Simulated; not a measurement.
The system is TiRe.

```xyz
2
Lattice="3.1180 0.0000 0.0000 0.0000 3.1180 0.0000 0.0000 0.0000 3.1180" Properties=species:S:1:pos:R:3 pbc="T T T"
Re    0.0000    0.0000    0.0000
Ti    1.5590    1.5590    1.5590
```

Below is the output of the program for this cell. Logs are shortened: lines on timing, memory, paths and dates and some standing lists are left out, and cuts for length are marked.

```text
Warning: RAYON_NUM_THREADS=2 ignored (pool sized by the plan → 2); use --threads N
Engine: dft, aarch64-unknown-linux-gnu
Pseudopotentials: kind: paw
Pseudopotential: Re, paw, valence charge 15, recommended cutoff 420 eV (normal), Re.paw
Pseudopotential: Ti, paw, valence charge 12, recommended cutoff 420 eV (normal), Ti.paw
Functional definition: PBEsol
  exchange = pbesol_x
  correlation = pbesol_c
Crystal: 2 atoms, lattice volume = 30.313 Å³
Basis set: ecut = 420 eV, 619 PW (Γ), exchange–correlation on 48×48×48 points (8 copies of the dense FFT grid, shifted against one another)
Bands: 18, of which v1, the nominal top of the filled ones, is band 14 counted from 1 (13 counted from 0)
Symmetry: 48 space group operations
Space group: Pm-3m (ITA 221), of the structure as read, at distance tolerance 3.1e-5 Å
k-points: 35 of 729
Non-local potential: Re, projectors of the file, l = 0: 3, l = 1: 2, l = 2: 2, l = 3: 1
Non-local potential: Ti, projectors of the file, l = 0: 3, l = 1: 2, l = 2: 3, l = 3: 1
PAW form: soft (Blöchl's): semilocal exchange-correlation on the pseudo side does not see the compensation charge
PAW frozen core: Re, regenerated for the run's functional, and the local potential with it (the file was generated under x = pbe(κ = 0.804, μ = 0.2195149727645171), c = pbe(β = 0.06672455060314922))
PAW frozen core: Ti, regenerated for the run's functional, and the local potential with it (the file was generated under x = pbe(κ = 0.804, μ = 0.2195149727645171), c = pbe(β = 0.06672455060314922))
PAW one-centre angular grid: Re, 590 points (default); XC on 64 Gauss nodes
PAW one-centre angular grid: Ti, 590 points (default); XC on 64 Gauss nodes
Initial density: superposition of atomic densities (neutral atoms: chi_scale 0, normalization atom), corrected by the library's trained network
Initial wavefunctions: pseudopotential atomic-orbital guess
Functional: x = pbesol(κ = 0.804, μ = 0.12345679012345678), c = pbesol(β = 0.046)
SCF iter   1: F=—  HF=-13211.925849 eV  |F-HF|=—  |Δ(HF+E_count)|=         —  Δρ=1.02e-2  dr2=3.91e-2  ethr=1.77e-3  ⟨swp⟩=4.7  Hψ=2566  notcnv=0
preconditioner: auto → none  [metal: Δε(μ)=0.107 eV  Ē_g=4.861 eV  σ=0.050 eV  W_gap=0.47  n_scr=6 (ndim 8)  ℏωp=22.4 eV  f_vac=0.000  D(μ)=0.99/eV (n_scr^D=6)  sad-step TF]
SCF iter   2: F=—  HF=-13211.923910 eV  |F-HF|=—  |Δ(HF+E_count)|=   1.94e-3  Δρ=6.83e-3  dr2=2.01e-2  ethr=1.45e-4  ⟨swp⟩=2.0  Hψ=979  notcnv=0
SCF iter   3: F=—  HF=-13211.921632 eV  |F-HF|=—  |Δ(HF+E_count)|=   2.28e-3  Δρ=7.94e-4  dr2=1.27e-4  ethr=7.45e-5  ⟨swp⟩=2.0  Hψ=859  notcnv=0
[... 63 lines left out ...]
Harris-Foulkes:  -13211.948563 eV  (|F-HF|=1.82e-12)
Internal energy: -13211.940351 eV  (E = F + TS)
E sigma→0 (E₀):  -13211.944457 eV
Entropy (-TS):   -0.008212 eV (-4.106 meV/atom)
Fermi energy:    19.521850 eV
--- Per-component energies (eV) ---
  E_band       = -206.494129
  E_kinetic    = 816.959171
  E_local      = -1492.726819  (includes V_loc(G=0)·N_el)
  E_nonlocal   = 60.978024
  E_hartree    = 576.147880
  E_xc         = -499.184234
  E_vxc        = -427.320446  (∫ρ·V_xc dr)
  E_paw        = -9553.923227  (= ΣΔE_a)
  E_vpaw       = -316.679855  (= ΣTr[D̂ρ^β])
  E_aug_tail   = 0.000037  (compensation charges beyond the density's cutoff)
  E_ewald      = -3120.563828
  E_core_change = 0.372646  (= ΣΔE_core)
  E_smearing   = -0.008212  (= −TS)
  E_closure    = 0.000000  (closes the sum)
  Σ components = -13211.948563   (vs F -13211.948563, Δ=0.00e0)
--- Forces (eV/Å), atoms counted from 1 ---
  atom   1  Re    -0.00000000     0.00000000     0.00000000
  atom   2  Ti    -0.00000000    -0.00000000     0.00000000
  max |Σ_I F_I| component: 4.34e-30 eV/Å
--- Stress (GPa, compression-positive) ---
       -0.003167      -0.000000      -0.000000
       -0.000000      -0.003167       0.000000
       -0.000000       0.000000      -0.003167
  P = ⅓ Tr σ = -0.0032 GPa (-0.032 kbar)
--- Band table (eV; the first three rows and the last of 35) ---
  k-point 0: bands = ["-59.5517", "-36.1933", "-21.3857", "-21.3857", "-21.3857", "-12.4689", "-12.4689", "-12.4689", "11.7389", "15.1226", "15.1226", "19.4857", "19.4857", "19.4857", "22.5272", "22.5272", "24.5184", "24.5184"]
  k-point 1: bands = ["-59.5507", "-36.1913", "-21.4085", "-21.3822", "-21.3822", "-12.5017", "-12.4704", "-12.4704", "12.0153", "15.2606", "15.3375", "19.4383", "19.4383", "19.5983", "22.2170", "22.6361", "23.8575", "23.8575"]
  k-point 2: bands = ["-59.5480", "-36.1863", "-21.4661", "-21.3733", "-21.3733", "-12.5843", "-12.4742", "-12.4742", "12.7820", "15.6615", "15.9004", "19.3387", "19.3387", "19.9259", "21.4027", "22.6833", "22.6833", "22.9182"]
  k-point 34: bands = ["-59.5266", "-36.1290", "-21.5465", "-21.5443", "-21.5443", "-12.6852", "-12.6852", "-12.6793", "16.7715", "16.9426", "16.9426", "18.6464", "18.7816", "18.7816", "22.7367", "22.7367", "23.4056", "23.4056"]
--- Relaxed structure (4 steps of the walk, 3 accepted, 1 SCFs on fresh bases) ---
  F+E_penalty+E_count = -13211.94856292 eV   max|allowed force component| = 2.038e-30 eV/Å   (the final SCF, on the basis selected at the relaxed cell)
  cell:  # Å, volume = 29.2653 Å³
    - [3.0816588754025345, 4.33334237487128e-34, -7.222237291452134e-35]
    - [4.33334237487128e-34, 3.0816588754025345, -6.419766481290786e-35]
    - [-7.222237291452134e-35, -6.419766481290786e-35, 3.0816588754025345]
  atoms:
    - { symbol: Re, position: [-2.340740699708709e-48, -3.8037036370266524e-48, 8.77777762390766e-49] }
    - { symbol: Ti, position: [0.5, 0.5, 0.5] }
```

Task: Write the input and the command behind it.

Result: Relaxation of cell and atoms with PBEsol, no spin polarisation. The files as run (others can give the same):

input.yaml
```yaml
crystal:
  lattice:
    - [3.118, 0.0, 0.0]
    - [0.0, 3.118, 0.0]
    - [0.0, 0.0, 3.118]
  atoms:
    - { symbol: Re, position: [0.0, 0.0, 0.0] }
    - { symbol: Ti, position: [0.5, 0.5, 0.5] }
hamiltonian:
  xc: pbesol
  pseudopotentials: { kind: paw }
kpoints:
  mp_grid: { grid: [9, 9, 9] }
scf:
  occupations: { method: fermi_dirac, width: 0.05 }
output:
  forces: true
  stress: true
  eigenvalues: true
  write_density: true
  write_potential: true
  elf: true
  volumetric_format: npy
relax:
  f_tol: 0.01
  max_steps: 40
  cell: { stress_tol: 0.05 }
```

Potentials or basis: built-in PAW.
The run is started by
```bash
$ dft run input.yaml --threads 2 --pin off --max-ram 5632MiB --backend cpu --events-out ev --progress --plain --runs-dir out
```

Caveat: the plane-wave basis is chosen anew once the cell has moved, so the energies of steps on either side of that aren't comparable; the PAW data sets come from PBE, with cores solved anew for the run's functional, which leaves a small shift of forces and pressure.

The PBEsol cell relaxation behind this (2 atoms in its input) needed 3.5 s of wall time on 2 threads of Arm Neoverse V2, with a peak memory of 0.32 GiB. The host was shared with other jobs. The program was a development build.
